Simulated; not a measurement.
# GaH₂+ (triplet): wB97M-V, B2PLYP over vertical spin and charge gaps, def2-QZVPP

Aim: run GaH₂+ (triplet) with these functionals over vertical spin and charge gaps, and hold them against the top wave-function level at the same points.

The runs use an electronic-structure code, Gaussian basis; def2-QZVPP, all electrons in the functionals, frozen cores in the correlation of double hybrids and RPA.

Plan: wB97M-V, B2PLYP, at charge 1, triplet; charge 0, doublet; charge 0, quartet; charge 1, singlet; charge 1, quintet.

10 further runs of the same task are left out: 10 set aside as unsound or not needed.

**1. What is computed**

The geometry is a PBE0/def2-TZVP stationary point (not a proven minimum). No spin-orbit coupling is included. The filled d shell of Ga may be among the frozen orbitals whatever the setting's name suggests; the logs give the count.

3 atoms, charge 1, spin multiplicity 3.

Atoms are counted from 1 here; the program's logs count them from 0.

Bond lengths: Ga1–H2 1.768 Å, Ga1–H3 1.768 Å. Angles: H2–Ga1–H3 71.9°.

Geometry (Å):

```xyz
3
charge 1, multiplicity 3
Ga    0.00000    0.00000   -0.04022
H     0.00000    1.03825    1.39101
H     0.00000   -1.03825    1.39101
```

No dispersion term is added; wB97M-V holds VV10 nonlocal correlation.

The geometry shown and the zero of energy belong to the point charge 1, triplet. The yardstick, RCCSD(T), and other wave-function levels (R restricted, U unrestricted, valence and pair active spaces) come from earlier runs.

**2. wB97M-V, charge 1, triplet**

Input file in.yaml:

```yaml
crystal:
  periodic: [false, false, false]
  atoms:
    - {symbol: Ga, position_ang: [0.000000, 0.000000, -0.040218]}
    - {symbol: H, position_ang: [0.000000, 1.038252, 1.391008]}
    - {symbol: H, position_ang: [0.000000, -1.038252, 1.391008]}
basis:
  gaussian: {orbitals: "def2-QZVPP.json"}
total_charge: 1
magnetization: {spin_polarized: true, initial_magnetization: 2}
hamiltonian: {xc: {name: wB97M-V}}
output: {orbitals: {seedname: orbitals}}
```

The run is started by

```bash
dft run in.yaml --threads 1 --pin off --events-out ev --progress --plain --max-ram 2393MiB
```

What it wrote:

```text
Functional definition: wB97M-V
  name "wB97M-V"
  cite "Mardirossian & Head-Gordon, J. Chem. Phys. 144, 214110 (2016) doi:10.1063/1.4952647"
  cite "Becke, J. Chem. Phys. 107, 8554 (1997) doi:10.1063/1.475007"
  cite "Vydrov & Van Voorhis, J. Chem. Phys. 133, 244103 (2010) doi:10.1063/1.3521275"
  # Of w^i u^j: cxij and so on, Table III.
  parameter omega = 0.3/bohr
  parameter cx = 0.15
  parameter cx01 = 1.007
  parameter cx10 = 0.259
  parameter css00 = 0.443
  parameter css04 = -1.437
  parameter css10 = -4.535
  parameter css20 = -3.390
  parameter css43 = 4.278
  parameter cos00 = 1.000
  parameter cos10 = 1.358
  parameter cos20 = 2.924
  parameter cos21 = -8.812
  parameter cos60 = -1.390
  parameter cos61 = 9.142
  parameter b = 6.0
  parameter c = 0.01
  gx(w, u) = 1 - cx + cx01*u + cx10*w
  gss(w, u) = css00 + css04*u^4 + css10*w + css20*w^2 + css43*w^4*u^3
  gos(w, u) = cos00 + cos10*w + (cos20 + cos21*u)*w^2 + (cos60 + cos61*u)*w^6
  exchange = spin_sum(e_x_unif_sr(omega)*gx(b97_w, b97_u_x)) + cx*exact_x_sr(omega) + exact_x_lr(omega)
  correlation = spin_sum(e_c_pw_mod_same_spin*gss(b97_w, b97_u_same))
      + integral(e_c_pw_mod_opposite_spin*gos(b97_w_opposite, b97_u_opposite)) + vv10(b, c)
703 factors; their error is unknown
134 factors; integrals over basis functions are off by at most 8.7e-5 eV
mean field evaluation 1: about -52396.0805 eV, gradient 1.0e1 eV
mean field evaluation 2: about -52396.5121 eV, gradient 7.5e0 eV
mean field evaluation 4: about -52396.6099 eV, gradient 5.6e-1 eV
mean field evaluation 8: about -52396.7038 eV, gradient 2.0e-1 eV
mean field evaluation 16: about -52396.7038 eV, gradient 7.0e-5 eV
mean field -52396.70382308 eV, -1925.5433497366 hartree, gradient 7.0e-5 eV, S^2 2.013080; 0 other end points of the search recorded, 0 dependent functions left out
reference -52396.70386776 eV, -1925.5433513788 hartree; 17, 15 occupied and 132, 134 virtual orbitals, 703 factors
Total energy: -52396.70386776 eV, -1925.5433513788 hartree
```

It took 9.5 s on 1 thread of Arm Neoverse V2, shared host; peak memory 0.34 GiB.

From the report: ⟨S²⟩ of the determinant 2.013 (pure triplet: 2.00).

**3. wB97M-V, charge 0, doublet**

Edit in.yaml of step 2 so:

```diff
@@ -8,4 +8,3 @@
   gaussian: {orbitals: "def2-QZVPP.json"}
-total_charge: 1
-magnetization: {spin_polarized: true, initial_magnetization: 2}
+magnetization: {spin_polarized: true, initial_magnetization: 1}
 hamiltonian: {xc: {name: wB97M-V}}
```

Same command.

What it wrote:

```text
Functional definition: wB97M-V
  name "wB97M-V"
  cite "Mardirossian & Head-Gordon, J. Chem. Phys. 144, 214110 (2016) doi:10.1063/1.4952647"
  cite "Becke, J. Chem. Phys. 107, 8554 (1997) doi:10.1063/1.475007"
  cite "Vydrov & Van Voorhis, J. Chem. Phys. 133, 244103 (2010) doi:10.1063/1.3521275"
  # Of w^i u^j: cxij and so on, Table III.
  parameter omega = 0.3/bohr
  parameter cx = 0.15
  parameter cx01 = 1.007
  parameter cx10 = 0.259
  parameter css00 = 0.443
  parameter css04 = -1.437
  parameter css10 = -4.535
  parameter css20 = -3.390
  parameter css43 = 4.278
  parameter cos00 = 1.000
  parameter cos10 = 1.358
  parameter cos20 = 2.924
  parameter cos21 = -8.812
  parameter cos60 = -1.390
  parameter cos61 = 9.142
  parameter b = 6.0
  parameter c = 0.01
  gx(w, u) = 1 - cx + cx01*u + cx10*w
  gss(w, u) = css00 + css04*u^4 + css10*w + css20*w^2 + css43*w^4*u^3
  gos(w, u) = cos00 + cos10*w + (cos20 + cos21*u)*w^2 + (cos60 + cos61*u)*w^6
  exchange = spin_sum(e_x_unif_sr(omega)*gx(b97_w, b97_u_x)) + cx*exact_x_sr(omega) + exact_x_lr(omega)
  correlation = spin_sum(e_c_pw_mod_same_spin*gss(b97_w, b97_u_same))
      + integral(e_c_pw_mod_opposite_spin*gos(b97_w_opposite, b97_u_opposite)) + vv10(b, c)
703 factors; their error is unknown
134 factors; integrals over basis functions are off by at most 8.7e-5 eV
mean field evaluation 1: about -52404.3467 eV, gradient 1.5e1 eV
mean field evaluation 2: about -52405.0053 eV, gradient 1.6e1 eV
mean field evaluation 4: about -52405.4520 eV, gradient 6.2e-1 eV
mean field evaluation 8: about -52405.5481 eV, gradient 3.3e-2 eV
mean field evaluation 16: about -52405.5482 eV, gradient 6.3e-5 eV
mean field -52405.54815113 eV, -1925.8683727977 hartree, gradient 3.7e-5 eV, S^2 0.756923; 1 other end points of the search recorded, 0 dependent functions left out
reference -52405.54819677 eV, -1925.8683744749 hartree; 17, 16 occupied and 132, 133 virtual orbitals, 703 factors
Total energy: -52405.54819677 eV, -1925.8683744749 hartree
```

Run time: 22 s. Hardware: 1 thread of Arm Neoverse V2, shared host; peak memory 0.46 GiB.

From the report: ⟨S²⟩ of the determinant 0.757 (pure doublet: 0.75).

From charge 1, triplet: -853.3 kJ/mol.

**4. wB97M-V, charge 0, quartet**

Edit in.yaml of step 3 so:

```diff
@@ -8,3 +8,3 @@
   gaussian: {orbitals: "def2-QZVPP.json"}
-magnetization: {spin_polarized: true, initial_magnetization: 1}
+magnetization: {spin_polarized: true, initial_magnetization: 3}
 hamiltonian: {xc: {name: wB97M-V}}
```

The command is unchanged.

What it wrote:

```text
Functional definition: wB97M-V
  name "wB97M-V"
  cite "Mardirossian & Head-Gordon, J. Chem. Phys. 144, 214110 (2016) doi:10.1063/1.4952647"
  cite "Becke, J. Chem. Phys. 107, 8554 (1997) doi:10.1063/1.475007"
  cite "Vydrov & Van Voorhis, J. Chem. Phys. 133, 244103 (2010) doi:10.1063/1.3521275"
  # Of w^i u^j: cxij and so on, Table III.
  parameter omega = 0.3/bohr
  parameter cx = 0.15
  parameter cx01 = 1.007
  parameter cx10 = 0.259
  parameter css00 = 0.443
  parameter css04 = -1.437
  parameter css10 = -4.535
  parameter css20 = -3.390
  parameter css43 = 4.278
  parameter cos00 = 1.000
  parameter cos10 = 1.358
  parameter cos20 = 2.924
  parameter cos21 = -8.812
  parameter cos60 = -1.390
  parameter cos61 = 9.142
  parameter b = 6.0
  parameter c = 0.01
  gx(w, u) = 1 - cx + cx01*u + cx10*w
  gss(w, u) = css00 + css04*u^4 + css10*w + css20*w^2 + css43*w^4*u^3
  gos(w, u) = cos00 + cos10*w + (cos20 + cos21*u)*w^2 + (cos60 + cos61*u)*w^6
  exchange = spin_sum(e_x_unif_sr(omega)*gx(b97_w, b97_u_x)) + cx*exact_x_sr(omega) + exact_x_lr(omega)
  correlation = spin_sum(e_c_pw_mod_same_spin*gss(b97_w, b97_u_same))
      + integral(e_c_pw_mod_opposite_spin*gos(b97_w_opposite, b97_u_opposite)) + vv10(b, c)
703 factors; their error is unknown
134 factors; integrals over basis functions are off by at most 8.7e-5 eV
mean field evaluation 1: about -52402.5462 eV, gradient 1.2e1 eV
mean field evaluation 2: about -52402.7126 eV, gradient 1.3e1 eV
mean field evaluation 4: about -52402.9339 eV, gradient 4.9e-1 eV
mean field evaluation 8: about -52403.0267 eV, gradient 2.0e-1 eV
mean field evaluation 16: about -52403.0268 eV, gradient 8.3e-5 eV
mean field -52403.02678355 eV, -1925.7757142482 hartree, gradient 8.3e-5 eV, S^2 3.759021; 0 other end points of the search recorded, 0 dependent functions left out
reference -52403.02682510 eV, -1925.7757157751 hartree; 18, 15 occupied and 131, 134 virtual orbitals, 703 factors
Total energy: -52403.02682510 eV, -1925.7757157751 hartree
```

Run time: 10 s. Hardware: 1 thread of Arm Neoverse V2, shared host; peak memory 0.35 GiB.

From the report: ⟨S²⟩ of the determinant 3.759 (pure quartet: 3.75).

From charge 1, triplet: -610.1 kJ/mol.

**5. wB97M-V, charge 1, singlet**

Edit in.yaml of step 4 so:

```diff
@@ -8,3 +8,4 @@
   gaussian: {orbitals: "def2-QZVPP.json"}
-magnetization: {spin_polarized: true, initial_magnetization: 3}
+total_charge: 1
+magnetization: {spin_polarized: true, initial_magnetization: 0}
 hamiltonian: {xc: {name: wB97M-V}}
```

The command is unchanged.

What it wrote:

```text
Functional definition: wB97M-V
  name "wB97M-V"
  cite "Mardirossian & Head-Gordon, J. Chem. Phys. 144, 214110 (2016) doi:10.1063/1.4952647"
  cite "Becke, J. Chem. Phys. 107, 8554 (1997) doi:10.1063/1.475007"
  cite "Vydrov & Van Voorhis, J. Chem. Phys. 133, 244103 (2010) doi:10.1063/1.3521275"
  # Of w^i u^j: cxij and so on, Table III.
  parameter omega = 0.3/bohr
  parameter cx = 0.15
  parameter cx01 = 1.007
  parameter cx10 = 0.259
  parameter css00 = 0.443
  parameter css04 = -1.437
  parameter css10 = -4.535
  parameter css20 = -3.390
  parameter css43 = 4.278
  parameter cos00 = 1.000
  parameter cos10 = 1.358
  parameter cos20 = 2.924
  parameter cos21 = -8.812
  parameter cos60 = -1.390
  parameter cos61 = 9.142
  parameter b = 6.0
  parameter c = 0.01
  gx(w, u) = 1 - cx + cx01*u + cx10*w
  gss(w, u) = css00 + css04*u^4 + css10*w + css20*w^2 + css43*w^4*u^3
  gos(w, u) = cos00 + cos10*w + (cos20 + cos21*u)*w^2 + (cos60 + cos61*u)*w^6
  exchange = spin_sum(e_x_unif_sr(omega)*gx(b97_w, b97_u_x)) + cx*exact_x_sr(omega) + exact_x_lr(omega)
  correlation = spin_sum(e_c_pw_mod_same_spin*gss(b97_w, b97_u_same))
      + integral(e_c_pw_mod_opposite_spin*gos(b97_w_opposite, b97_u_opposite)) + vv10(b, c)
703 factors; their error is unknown
134 factors; integrals over basis functions are off by at most 8.7e-5 eV
mean field evaluation 1: about -52394.4154 eV, gradient 1.8e1 eV
mean field evaluation 2: about -52395.3870 eV, gradient 1.5e1 eV
mean field evaluation 4: about -52395.9667 eV, gradient 4.1e-1 eV
mean field evaluation 8: about -52396.0569 eV, gradient 2.1e-2 eV
mean field evaluation 16: about -52396.1752 eV, gradient 1.1e0 eV
mean field evaluation 32: about -52396.4305 eV, gradient 8.9e-1 eV
mean field evaluation 64: about -52396.0705 eV, gradient 3.4e-4 eV
mean field -52396.55158855 eV, -1925.5377552211 hartree, gradient 2.1e-5 eV, S^2 0.881990; 7 other end points of the search recorded, 0 dependent functions left out
reference -52396.55163462 eV, -1925.5377569141 hartree; 16, 16 occupied and 133, 133 virtual orbitals, 703 factors
Total energy: -52396.55163462 eV, -1925.5377569141 hartree
```

It took 48 s on 1 thread of Arm Neoverse V2, shared host; peak memory 0.48 GiB.

From the report: ⟨S²⟩ of the determinant 0.882 (pure singlet: 0.00). The determinant is far from a pure spin state, so its energy mixes those of several spin states (harmless only where they are near-degenerate, as at dissociation).

From charge 1, triplet: +14.7 kJ/mol.

**6. wB97M-V, charge 1, quintet**

Edit in.yaml of step 5 so:

```diff
@@ -9,3 +9,3 @@
 total_charge: 1
-magnetization: {spin_polarized: true, initial_magnetization: 0}
+magnetization: {spin_polarized: true, initial_magnetization: 4}
 hamiltonian: {xc: {name: wB97M-V}}
```

Same command.

What it wrote:

```text
Functional definition: wB97M-V
  name "wB97M-V"
  cite "Mardirossian & Head-Gordon, J. Chem. Phys. 144, 214110 (2016) doi:10.1063/1.4952647"
  cite "Becke, J. Chem. Phys. 107, 8554 (1997) doi:10.1063/1.475007"
  cite "Vydrov & Van Voorhis, J. Chem. Phys. 133, 244103 (2010) doi:10.1063/1.3521275"
  # Of w^i u^j: cxij and so on, Table III.
  parameter omega = 0.3/bohr
  parameter cx = 0.15
  parameter cx01 = 1.007
  parameter cx10 = 0.259
  parameter css00 = 0.443
  parameter css04 = -1.437
  parameter css10 = -4.535
  parameter css20 = -3.390
  parameter css43 = 4.278
  parameter cos00 = 1.000
  parameter cos10 = 1.358
  parameter cos20 = 2.924
  parameter cos21 = -8.812
  parameter cos60 = -1.390
  parameter cos61 = 9.142
  parameter b = 6.0
  parameter c = 0.01
  gx(w, u) = 1 - cx + cx01*u + cx10*w
  gss(w, u) = css00 + css04*u^4 + css10*w + css20*w^2 + css43*w^4*u^3
  gos(w, u) = cos00 + cos10*w + (cos20 + cos21*u)*w^2 + (cos60 + cos61*u)*w^6
  exchange = spin_sum(e_x_unif_sr(omega)*gx(b97_w, b97_u_x)) + cx*exact_x_sr(omega) + exact_x_lr(omega)
  correlation = spin_sum(e_c_pw_mod_same_spin*gss(b97_w, b97_u_same))
      + integral(e_c_pw_mod_opposite_spin*gos(b97_w_opposite, b97_u_opposite)) + vv10(b, c)
703 factors; their error is unknown
134 factors; integrals over basis functions are off by at most 8.7e-5 eV
mean field evaluation 1: about -52389.1108 eV, gradient 7.4e0 eV
mean field evaluation 2: about -52389.3111 eV, gradient 7.0e0 eV
mean field evaluation 4: about -52389.3784 eV, gradient 2.3e-1 eV
mean field evaluation 8: about -52389.4685 eV, gradient 5.1e-3 eV
mean field -52389.46845617 eV, -1925.2774549069 hartree, gradient 4.0e-5 eV, S^2 6.001363; 0 other end points of the search recorded, 0 dependent functions left out
reference -52389.46850273 eV, -1925.2774566183 hartree; 18, 14 occupied and 131, 135 virtual orbitals, 703 factors
Total energy: -52389.46850273 eV, -1925.2774566183 hartree
```

Wall time 7.5 s (1 thread of Arm Neoverse V2, shared host); peak memory 0.35 GiB.

From the report: ⟨S²⟩ of the determinant 6.001 (pure quintet: 6.00).

From charge 1, triplet: +698.1 kJ/mol.

(Part 1 of 2 ends here.)
